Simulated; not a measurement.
# Si3BH9: a spread of methods and bases

How do the results and run time of Si3BH9 respond when the settings are drawn wide?

The runs use an electronic-structure code, Gaussian basis; the settings change from run to run.

## (1) The relaxed structure

The structure was relaxed beforehand with PBE0-D4 in a triple-zeta def2 set.

SMILES `B[SiH]([SiH3])[SiH3]`, 13 atoms, charge 0, spin multiplicity 1.

Atoms are counted from 1 here; the program's logs count them from 0.

Bond lengths: B1–Si2 1.989 Å, B1–H5 1.197 Å, B1–H6 1.195 Å, Si2–Si3 2.345 Å, Si2–Si4 2.345 Å, Si2–H7 1.491 Å, Si3–H8 1.487 Å, Si3–H9 1.488 Å, Si3–H10 1.488 Å, Si4–H11 1.488 Å, Si4–H12 1.488 Å, Si4–H13 1.487 Å. Angles: Si2–B1–H5 118.6°, Si2–B1–H6 123.3°, H5–B1–H6 118.1°, B1–Si2–Si3 108.5°, B1–Si2–Si4 108.4°, B1–Si2–H7 115.8°, Si3–Si2–Si4 104.6°, Si3–Si2–H7 109.5°, Si4–Si2–H7 109.5°, Si2–Si3–H8 109.1°, Si2–Si3–H9 111.6°, Si2–Si3–H10 110.1°, H8–Si3–H9 108.7°, H8–Si3–H10 108.9°, H9–Si3–H10 108.5°, Si2–Si4–H11 111.6°, Si2–Si4–H12 110.0°, Si2–Si4–H13 109.1° and more.

## (2) B97M-V/aug-cc-pVDZ

Options: charge +1, multiplicity 2, a grid of angular degree 47, the search for lower states set to light.

in.yaml

```yaml
crystal:
  periodic: [false, false, false]
  atoms:
    - {symbol: B, position_ang: [-0.295504, 1.876568, -1.032699]}
    - {symbol: Si, position_ang: [0.433114, 0.065839, -0.650436]}
    - {symbol: Si, position_ang: [1.388364, 0.083356, 1.491183]}
    - {symbol: Si, position_ang: [-1.361318, -1.435039, -0.485128]}
    - {symbol: H, position_ang: [-1.095611, 2.344089, -0.275724]}
    - {symbol: H, position_ang: [0.024920, 2.525626, -1.983316]}
    - {symbol: H, position_ang: [1.426614, -0.453675, -1.633842]}
    - {symbol: H, position_ang: [0.356174, 0.493674, 2.480488]}
    - {symbol: H, position_ang: [2.531024, 1.032647, 1.573620]}
    - {symbol: H, position_ang: [1.878011, -1.276811, 1.843251]}
    - {symbol: H, position_ang: [-2.122168, -1.522356, -1.760760]}
    - {symbol: H, position_ang: [-0.860249, -2.792914, -0.140186]}
    - {symbol: H, position_ang: [-2.282871, -0.975605, 0.588249]}
basis:
  gaussian: {orbitals: aug-cc-pVDZ, final_grid: {core_spheres: 20, valence_spheres: 16, degree: 47}}
total_charge: 1
magnetization: {spin_polarized: true, initial_magnetization: 1}
hamiltonian: {xc: {name: B97M-V}}
scf: {lower_state_search: light}
```

Started as:

```console
dft run in.yaml --threads 4 --pin off --events-out ev --progress --plain --max-ram 10444MiB
```

What it wrote, shortened:

```text
Functional definition: B97M-V
  name "B97M-V"
  cite "Mardirossian & Head-Gordon, J. Chem. Phys. 142, 074111 (2015) doi:10.1063/1.4907719"
  cite "Becke, J. Chem. Phys. 107, 8554 (1997) doi:10.1063/1.475007"
  cite "Vydrov & Van Voorhis, J. Chem. Phys. 133, 244103 (2010) doi:10.1063/1.3521275"
  # Of w^i u^j: cxij and so on, Table III.
[...]
  gx(w, u) = cx00 + cx01*u + cx02*u^2 + (cx10 + cx11*u)*w
  gss(w, u) = css00 + css02*u^2 + css10*w + (css32*w^3 + css42*w^4)*u^2
  gos(w, u) = cos00 + cos01*u + cos03*u^3 + cos10*w + cos32*w^3*u^2
[...]
      + integral(e_c_pw_mod_opposite_spin*gos(b97_w_opposite, b97_u_opposite)) + vv10(b, c)
1776 factors; their error is unknown
[...]
mean field -24438.93848005 eV, -898.1144238345 hartree, gradient 3.4e-6 eV, S^2 0.753014; 6 other end points of the search recorded, 0 dependent functions left out
reference -24438.93857715 eV, -898.1144274029 hartree; 28, 27 occupied and 157, 158 virtual orbitals, 1776 factors
Total energy: -24438.93857715 eV, -898.1144274029 hartree
```

Wall time 39 s (4 threads of Arm Neoverse V2, shared host); peak memory 0.89 GiB.

⟨S²⟩ 0.753.

## (3) SPW92/aug-cc-pVDZ

Options: atoms shaken by 0.08 Å.

in.yaml

```yaml
crystal:
  periodic: [false, false, false]
  atoms:
    - {symbol: B, position_ang: [-0.371898, 1.951473, -1.092675]}
    - {symbol: Si, position_ang: [0.486873, 0.054410, -0.843858]}
    - {symbol: Si, position_ang: [1.294196, 0.210871, 1.574965]}
    - {symbol: Si, position_ang: [-1.248608, -1.442235, -0.590329]}
    - {symbol: H, position_ang: [-1.155340, 2.355187, -0.250910]}
    - {symbol: H, position_ang: [-0.053493, 2.368777, -1.966317]}
    - {symbol: H, position_ang: [1.358308, -0.338323, -1.584685]}
    - {symbol: H, position_ang: [0.446443, 0.545100, 2.421051]}
    - {symbol: H, position_ang: [2.480127, 1.128311, 1.535533]}
    - {symbol: H, position_ang: [1.838708, -1.231866, 1.722488]}
    - {symbol: H, position_ang: [-1.976263, -1.461662, -1.758875]}
    - {symbol: H, position_ang: [-0.884581, -2.998334, -0.134874]}
    - {symbol: H, position_ang: [-2.353726, -0.940857, 0.680532]}
basis:
  gaussian: {orbitals: aug-cc-pVDZ}
hamiltonian: {xc: {name: SPW92}}
output: {forces: true}
```

Same command.

What it wrote, shortened:

```text
Functional definition: SPW92
  name "SPW92"
  cite "Dirac, Proc. Camb. Phil. Soc. 26, 376 (1930) doi:10.1017/S0305004100016108"
  cite "Slater, Phys. Rev. 81, 385 (1951) doi:10.1103/PhysRev.81.385"
  cite "Perdew & Wang, Phys. Rev. B 45, 13244 (1992) doi:10.1103/PhysRevB.45.13244"
[...]
1776 factors; their error is unknown
[...]
mean field -24345.31368409 eV, -894.6737760439 hartree, gradient 2.2e-5 eV, S^2 0.000000; 0 other end points of the search recorded, 0 dependent functions left out
[...]
reference -24345.31381230 eV, -894.6737807556 hartree; 28, 28 occupied and 157, 157 virtual orbitals, 1776 factors
Total energy: -24345.31381230 eV, -894.6737807556 hartree
Atom 0 at    -0.371898     1.951473    -1.092675 Å, force    -1.536896    -4.782419     5.997414 eV/Å
Atom 1 at     0.486873     0.054410    -0.843858 Å, force    -7.339033     4.605382     7.591866 eV/Å
[...]
Atom 3 at    -1.248608    -1.442235    -0.590329 Å, force     0.066238    -1.063409     4.604575 eV/Å
Atom 4 at    -1.155340     2.355187    -0.250910 Å, force     0.159810     0.035337    -0.250506 eV/Å
Atom 5 at    -0.053493     2.368777    -1.966317 Å, force     2.017080     3.616010    -5.977108 eV/Å
Atom 6 at     1.358308    -0.338323    -1.584685 Å, force     7.025986    -3.084136    -5.939634 eV/Å
Atom 7 at     0.446443     0.545100     2.421051 Å, force    -5.454947     2.054004     5.267251 eV/Å
Atom 8 at     2.480127     1.128311     1.535533 Å, force     0.090163     0.130172     0.158101 eV/Å
Atom 9 at     1.838708    -1.231866     1.722488 Å, force    -0.233235     0.562577     0.255806 eV/Å
Atom 10 at    -1.976263    -1.461662    -1.758875 Å, force    -1.639161    -0.216134    -2.447077 eV/Å
Atom 11 at    -0.884581    -2.998334    -0.134874 Å, force    -0.237359     1.676328    -0.576348 eV/Å
Atom 12 at    -2.353726    -0.940857     0.680532 Å, force     1.563066    -0.528819    -1.730976 eV/Å
Dipole moment:     0.116080     0.104195    -0.064415 e Å
```

Run time: 1.6 s. Hardware: 4 threads of Arm Neoverse V2, shared host.

Largest force 11.520 eV/Å, dipole 0.81 D.

## (4) B3LYP5/aug-pcseg-2

Set apart from the defaults: multiplicity 3, coordinates scaled by 0.92, a point charge of 2.00 e beside it.

in.yaml

```yaml
crystal:
  periodic: [false, false, false]
  atoms:
    - {symbol: B, position_ang: [-0.271864, 1.726442, -0.950083]}
    - {symbol: Si, position_ang: [0.398465, 0.060572, -0.598401]}
    - {symbol: Si, position_ang: [1.277295, 0.076688, 1.371888]}
    - {symbol: Si, position_ang: [-1.252412, -1.320236, -0.446318]}
    - {symbol: H, position_ang: [-1.007962, 2.156562, -0.253666]}
    - {symbol: H, position_ang: [0.022927, 2.323576, -1.824651]}
    - {symbol: H, position_ang: [1.312485, -0.417381, -1.503134]}
    - {symbol: H, position_ang: [0.327680, 0.454180, 2.282049]}
    - {symbol: H, position_ang: [2.328542, 0.950035, 1.447730]}
    - {symbol: H, position_ang: [1.727770, -1.174666, 1.695791]}
    - {symbol: H, position_ang: [-1.952395, -1.400568, -1.619899]}
    - {symbol: H, position_ang: [-0.791429, -2.569481, -0.128971]}
    - {symbol: H, position_ang: [-2.100242, -0.897557, 0.541189]}
basis:
  gaussian: {orbitals: aug-pcseg-2, point_charges: [{charge: 2.00, position_ang: [6.806, 0.727, -0.624]}]}
magnetization: {spin_polarized: true, initial_magnetization: 2}
hamiltonian: {xc: {name: B3LYP5}}
```

Launched as before.

What it wrote, shortened:

```text
Functional definition: B3LYP5
  name "B3LYP5"
  cite "Stephens, Devlin, Chabalowski & Frisch, J. Phys. Chem. 98, 11623 (1994) doi:10.1021/j100096a001"
  cite "Becke, Phys. Rev. A 38, 3098 (1988) doi:10.1103/PhysRevA.38.3098"
  cite "Lee, Yang & Parr, Phys. Rev. B 37, 785 (1988) doi:10.1103/PhysRevB.37.785"
  cite "Vosko, Wilk & Nusair, Can. J. Phys. 58, 1200 (1980) doi:10.1139/p80-159"
[...]
1781 factors; their error is unknown
[...]
a density is far from that of the atoms, so the factors are made again for it
2736 factors; integrals over basis functions are off by at most 9.6e-4 eV
mean field -24450.03425462 eV, -898.5221860288 hartree, gradient 6.9e-6 eV, S^2 2.007017; 0 other end points of the search recorded, 0 dependent functions left out
reference -24450.03493184 eV, -898.5222109163 hartree; 29, 27 occupied and 374, 376 virtual orbitals, 2736 factors
Total energy: -24450.03493184 eV, -898.5222109163 hartree
```

Wall time 1.8 min (4 threads of Arm Neoverse V2, shared host); peak memory 3.3 GiB.

⟨S²⟩ 2.007.

## (5) B2PLYP/cc-pVTZ

in.yaml

```yaml
crystal:
  periodic: [false, false, false]
  atoms:
    - {symbol: B, position_ang: [-0.295504, 1.876568, -1.032699]}
    - {symbol: Si, position_ang: [0.433114, 0.065839, -0.650436]}
    - {symbol: Si, position_ang: [1.388364, 0.083356, 1.491183]}
    - {symbol: Si, position_ang: [-1.361318, -1.435039, -0.485128]}
    - {symbol: H, position_ang: [-1.095611, 2.344089, -0.275724]}
    - {symbol: H, position_ang: [0.024920, 2.525626, -1.983316]}
    - {symbol: H, position_ang: [1.426614, -0.453675, -1.633842]}
    - {symbol: H, position_ang: [0.356174, 0.493674, 2.480488]}
    - {symbol: H, position_ang: [2.531024, 1.032647, 1.573620]}
    - {symbol: H, position_ang: [1.878011, -1.276811, 1.843251]}
    - {symbol: H, position_ang: [-2.122168, -1.522356, -1.760760]}
    - {symbol: H, position_ang: [-0.860249, -2.792914, -0.140186]}
    - {symbol: H, position_ang: [-2.282871, -0.975605, 0.588249]}
basis:
  gaussian: {orbitals: cc-pVTZ}
hamiltonian: {xc: {name: B2PLYP}}
output: {forces: true}
```

Launched as before.

What it wrote, shortened:

```text
Functional definition: B2PLYP
  name "B2PLYP"
  cite "Grimme, J. Chem. Phys. 124, 034108 (2006) doi:10.1063/1.2148954"
  cite "Becke, Phys. Rev. A 38, 3098 (1988) doi:10.1103/PhysRevA.38.3098"
  cite "Lee, Yang & Parr, Phys. Rev. B 37, 785 (1988) doi:10.1103/PhysRevB.37.785"
[...]
1463 factors; integrals over basis functions are off by at most 9.3e-4 eV
[...]
mean field -24440.34739630 eV, -898.1662005514 hartree, gradient 5.5e-6 eV, S^2 0.000000; 0 other end points of the search recorded, 0 dependent functions left out
16 core orbitals not correlated: weight in the atoms' cores, before any rotation towards them, 1.000 or more for the frozen orbitals, at most 0.000 for the correlated occupied ones
reference -24440.34761556 eV, -898.1662086092 hartree; 12, 12 occupied and 230, 230 virtual orbitals, 1463 factors
second order -16.33142172 eV of doubles, -0.00000000 eV of singles
[...]
Atom 3 at    -1.361318    -1.435039    -0.485128 Å, force    -0.164175    -0.154227    -0.012723 eV/Å
Atom 4 at    -1.095611     2.344089    -0.275724 Å, force     0.107389    -0.052595    -0.110951 eV/Å
Atom 5 at     0.024920     2.525626    -1.983316 Å, force    -0.053271    -0.074304     0.130488 eV/Å
Atom 6 at     1.426614    -0.453675    -1.633842 Å, force    -0.057157     0.041327     0.046373 eV/Å
Atom 7 at     0.356174     0.493674     2.480488 Å, force     0.071875    -0.026711    -0.054195 eV/Å
Atom 8 at     2.531024     1.032647     1.573620 Å, force    -0.070077    -0.061876     0.006703 eV/Å
Atom 9 at     1.878011    -1.276811     1.843251 Å, force    -0.027164     0.090410    -0.011427 eV/Å
Atom 10 at    -2.122168    -1.522356    -1.760760 Å, force     0.040014    -0.002257     0.085532 eV/Å
Atom 11 at    -0.860249    -2.792914    -0.140186 Å, force    -0.044183     0.082307    -0.021762 eV/Å
Atom 12 at    -2.282871    -0.975605     0.588249 Å, force     0.051597    -0.036357    -0.069252 eV/Å
Dipole moment:     0.009113     0.027906    -0.033840 e Å
```

Wall time 12 s (4 threads of Arm Neoverse V2, shared host); peak memory 0.83 GiB.

Largest force 0.283 eV/Å, dipole 0.22 D.

[end of part 1 of 2]
